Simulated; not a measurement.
# ScB (triplet): trial inputs and their diagnosis

3 inputs are run for ScB (triplet) as typed; the log has to tell whether the result can be used and what must change.

Computed with an electronic-structure code, Gaussian basis. Level: the settings change from run to run.

16 further runs of the same task are left out: 6 for a known fault of the program, 2 for a mislabelled method, 2 that didn't finish, 6 set aside as unsound or not needed.

## 1. The geometry

The geometry is a PBE0/def2-TZVP stationary point (not a proven minimum) of the parent state, kept for this charge and spin.

2 atoms, charge 0, spin multiplicity 3.

Atoms are counted from 1 here; the program's logs count them from 0.

Bond lengths: Sc1–B2 2.250 Å.

## 2. Input 1

File in.yaml:

```yaml
crystal:
  periodic: [false, false, false]
  atoms:
    - {symbol: Sc, position_ang: [0.000000, 0.000000, 0.000000]}
    - {symbol: B, position_ang: [0.000000, 0.000000, 2.249600]}
basis:
  gaussian: {orbitals: STO-3G}
magnetization: {spin_polarized: false, initial_magnetization: 2}
correlation: {active_space: {window: {electrons: 4, orbitals: 4}, states: [{multiplicity: 3, weights: [0]}]}}
accuracy: high
```

Launch:

```console
> dft run in.yaml --threads 1 --pin off --events-out ev --progress --plain --max-ram 2393MiB
```

Output:

```text
Error: set 0 asks for 1 states and needs as many positive weights; it has [0.0]
```

It took 0.06 s on 1 thread of AMD EPYC 7R43, shared host.

What is wrong: The run was refused. The list of states asked for (weights, spin or count) can't be met. Fix: mend what the message names.

## 3. Input 2

File in.yaml:

```yaml
crystal:
  periodic: [false, false, false]
  atoms:
    - {symbol: Sc, position_ang: [0.000000, 0.000000, 0.000000]}
    - {symbol: B, position_ang: [0.000000, 0.000000, 2.249600]}
basis:
  gaussian: {orbitals: def2-SVP}
magnetization: {spin_polarized: false, initial_magnetization: 2}
hamiltonian: {xc: {name: PBE}, pseudopotentials: {relativity: scalar}}
correlation: {method: ccsd_t, frozen_orbitals: {Sc: 20}}
```

The command is unchanged.

Output:

```text
Functional definition: PBE
  name "PBE"
  cite "Perdew, Burke & Ernzerhof, Phys. Rev. Lett. 77, 3865 (1996) doi:10.1103/PhysRevLett.77.3865"
  parent pbe
  parameter kappa = 0.804
  parameter beta = 0.06672455060314922
  exchange = pbe_x(kappa = kappa, mu = beta*pi^2/3)
  correlation = pbe_c(beta = beta)
Error: "frozen_orbitals" has no count for B
```

Run time: 0.12 s. Hardware: 1 thread of AMD EPYC 7R43, shared host.

Diagnosis: The run was refused. The frozen-orbital counts are incomplete or too large. To mend it, leave frozen_orbitals out, or give each element a count that its core has.

## 4. Input 3

File in.yaml:

```yaml
crystal:
  periodic: [false, false, false]
  atoms:
    - {symbol: Sc, position_ang: [0.300000, 0.000000, 2.249600]}
    - {symbol: B, position_ang: [0.000000, 0.000000, 2.249600]}
basis:
  gaussian: {orbitals: STO-3G, fitting: {mean_field: def2-universal-jkfit}}
magnetization: {spin_polarized: false, initial_magnetization: 2}
correlation: {method: fic_nevpt4_sd, electrons: outside_noble_gas, active_space: {window: {electrons: 2, orbitals: 3}}}
```

Same command.

Output:

```text
Functional definition: HF
  name "HF"
  cite "Fock, Z. Phys. 61, 126 (1930) doi:10.1007/BF01340294"
  parent pbe
  exchange = exact_x
  correlation = 0
339 factors; integrals over basis functions are off by at most 1.1e-2 eV
mean field evaluation 1: about -19874.0883 eV, gradient 3.1e1 eV
mean field evaluation 2: about -19875.3737 eV, gradient 2.7e0 eV
mean field evaluation 4: about -19875.4345 eV, gradient 6.6e-1 eV
mean field evaluation 8: about -19875.4562 eV, gradient 5.6e-6 eV
mean field evaluation 16: about -19875.4589 eV, gradient 2.1e-4 eV
mean field evaluation 32: about -19874.8519 eV, gradient 6.8e-1 eV
mean field evaluation 64: about -19874.2198 eV, gradient 2.0e0 eV
mean field -19875.45887514 eV, -730.4096415913 hartree, gradient 2.0e-6 eV, S^2 2.000000; 14 other end points of the search recorded, 0 dependent functions left out
reference -19875.45624231 eV, -730.4095448369 hartree; 14, 12 occupied and 9, 11 virtual orbitals, 339 factors
state -19875.45887514 eV, -730.4096415913 hartree
state -19875.45887514 eV, -730.4096415913 hartree; corrected -19877.26672053 eV, -730.4760786842 hartree
WARN: 1 active orbitals are nearly empty or full. The corrections depend on them more than the energy does, and are more stable in an active space without them
Total energy: -19877.26672053 eV, -730.4760786842 hartree
```

It took 2.9 s on 1 thread of AMD EPYC 7R43, shared host.

Diagnosis: The run converged, which proves nothing about the input. One atom lies on top of another. The shortest distance is 0.30 Å, against 2.25 Å in the geometry of step 1. Its energy belongs to another geometry. To mend it, restore its position.

## 5. How the runs ended

```
input                   level      ended                                                               cause    time
    1      CASSCF(4,4)/STO-3G    refused  the list of states asked for (weights, spin or count) can't be met  0.06 s
    2        CCSD(T)/def2-SVP    refused               the frozen-orbital counts are incomplete or too large  0.12 s
    3  NEVPT4(SD)(2,3)/STO-3G  converged                                     one atom lies on top of another   2.9 s
```

2 refused, 1 converged. The input that converges on a wrong geometry or spin is the dangerous one: no error points at it, so geometry and ⟨S²⟩ have to be checked.
